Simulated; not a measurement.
**CrO2 (Pnnm): test of the smearing width from a Python script**

How much does the smearing width move the energy of CrO2 (Pnnm)? The task is a test of the smearing width, for CrO2 (Pnnm).

Program: an electronic-structure code through its Python package. Level of theory: DFT PBEsol, plane waves, PAW. These are calculated values, not measurements.

## (1) The system

The structure is orthorhombic, space group Pnnm (No. 58). The conventional cell has a = 4.448 Å, b = 4.529 Å, c = 2.986 Å, α = 90.00°, β = 90.00°, γ = 90.00°. Around Cr (site symmetry 2/m) lie 6 O at 1.92 to 1.95 Å. Around O (site symmetry m) lie 3 Cr at 1.92 to 1.95 Å.

The script holds or builds the structure itself.

## (2) Script

run_smear.py

```python
"""Smearing width test for CrO2."""

import dft as az
import matplotlib.pyplot as plt

lattice = az.Lattice.of(
    (4.448051, 0.0, 0.0),
    (0.0, 4.529235, 0.0),
    (0.0, 0.0, 2.985964),
)
sites = [
    ("Cr", (0.5, 0.5, 0.5), 3),
    ("Cr", (0.0, 0.0, 0.0), -3),
    ("O", (0.792969, 0.189817, 0.5), 0.0),
    ("O", (0.207031, 0.810183, 0.5), 0.0),
    ("O", (0.707031, 0.689817, 0.0), 0.0),
    ("O", (0.292969, 0.310183, 0.0), 0.0),
]
structure = az.Crystal(lattice=lattice)
for symbol, position, moment in sites:
    structure = structure.atom(symbol, position, moment=moment or None)

job = structure.calculation()
job = job.kpoints(5, 5, 8).spin("collinear")
job = job.functional("pbesol")

rows = []
for value in [0.5, 0.3, 0.2, 0.1]:
    rep = job.occupations("methfessel_paxton", width=value).run(threads=1, backend="cpu").report
    rows.append((value, rep["free_energy_ev"] / len(rep["lattice"]["sites"]), rep["n_iterations"], rep["magnetization_mub"], rep["n_kpoints"]))

print("  width (eV)   F/atom (eV)    iterations  moment (muB)      k-points")
for row in rows:
    print(f"{str(row[0]):>12s}  {row[1]:12.5f}  {row[2]:12d}  {row[3]:12.3f}  {row[4]:12d}")

# differences from the last row
for row in rows[:-1]:
    shift = 1000 * (row[1] - rows[-1][1])
    print(f"{row[0]}: {shift:+.2f} meV/atom" + ("  (within 1 meV)" if abs(shift) < 1 else ""))
plt.figure(figsize=(4.5, 3))
plt.plot([str(row[0]) for row in rows], [1000 * (row[1] - rows[-1][1]) for row in rows], "o-")
plt.xlabel("width (eV)")
plt.ylabel("F - F(last) (meV/atom)")
plt.tight_layout()
plt.savefig("smear.png", dpi=100)
```

## (3) Launch

Run with:

```console
$ python run_smear.py
```

The program printed:

```text
DeckWarning: basis.ecutwfc = 420 eV, auto-derived from the records' recommended cutoffs: set by Cr (normal level)
  width (eV)   F/atom (eV)    iterations  moment (muB)      k-points
         0.5   -1490.45117            16         0.000            65
         0.3   -1490.45017            16        -0.000            65
         0.2   -1490.45065            16         0.000            65
         0.1   -1490.45131            15        -0.000            65
0.5: +0.14 meV/atom  (within 1 meV)
0.3: +1.14 meV/atom
0.2: +0.66 meV/atom  (within 1 meV)
```

(Warnings from the package without file and line.)

Wall time 62 s (1 thread of Intel Xeon Platinum 8488C (Sapphire Rapids), shared host); peak memory 0.64 GiB.

## (4) What each run gave

The 4 runs, in the order started:

| run | width (eV) | energy from run 4 (meV/atom) | the same at zero width (meV/atom) | SCF cycles | CPU time (s) |
| --- | --- | --- | --- | --- | --- |
| 1 | 0.5 | 0.14 | 2.24 | 16 | 15 |
| 2 | 0.3 | 1.14 | 1.07 | 16 | 16 |
| 3 | 0.2 | 0.66 | 0.57 | 16 | 15 |
| 4 | 0.1 | 0.00 | 0.00 | 15 | 14 |

Energies are free energies F = E - TS of the smeared occupations. 

## (5) Summary of results

```
                              quantity           value
                         runs compared               4
       last run but one, from the last  +0.66 meV/atom
within 5 meV/atom of the last run from             0.5
```

From width 0.2 eV on, the energy stays within 1 meV/atom of the last run. The last run is only the end of the list, not the zero-width limit. F spreads over 1.1 meV/atom, the estimate for zero width over 2.2. What to keep in mind:
- The magnetic order follows from the starting moments and needn't be the lowest.
- The mesh is modest for a metal, so energies can be off by several to tens of meV an atom and pressures by half a GPa or more; differences at equal mesh fare better.
- The overall sign of a collinear moment is arbitrary, and semilocal functionals can give small moments to compounds that are paramagnetic.
- The narrowest width needs the finest mesh, so the last row is no converged reference.
- Without a Hubbard U or exact exchange, semilocal functionals often make such 3d compounds metallic or too weakly gapped.
- This cell is a computed structure, which may not be the phase found in nature.
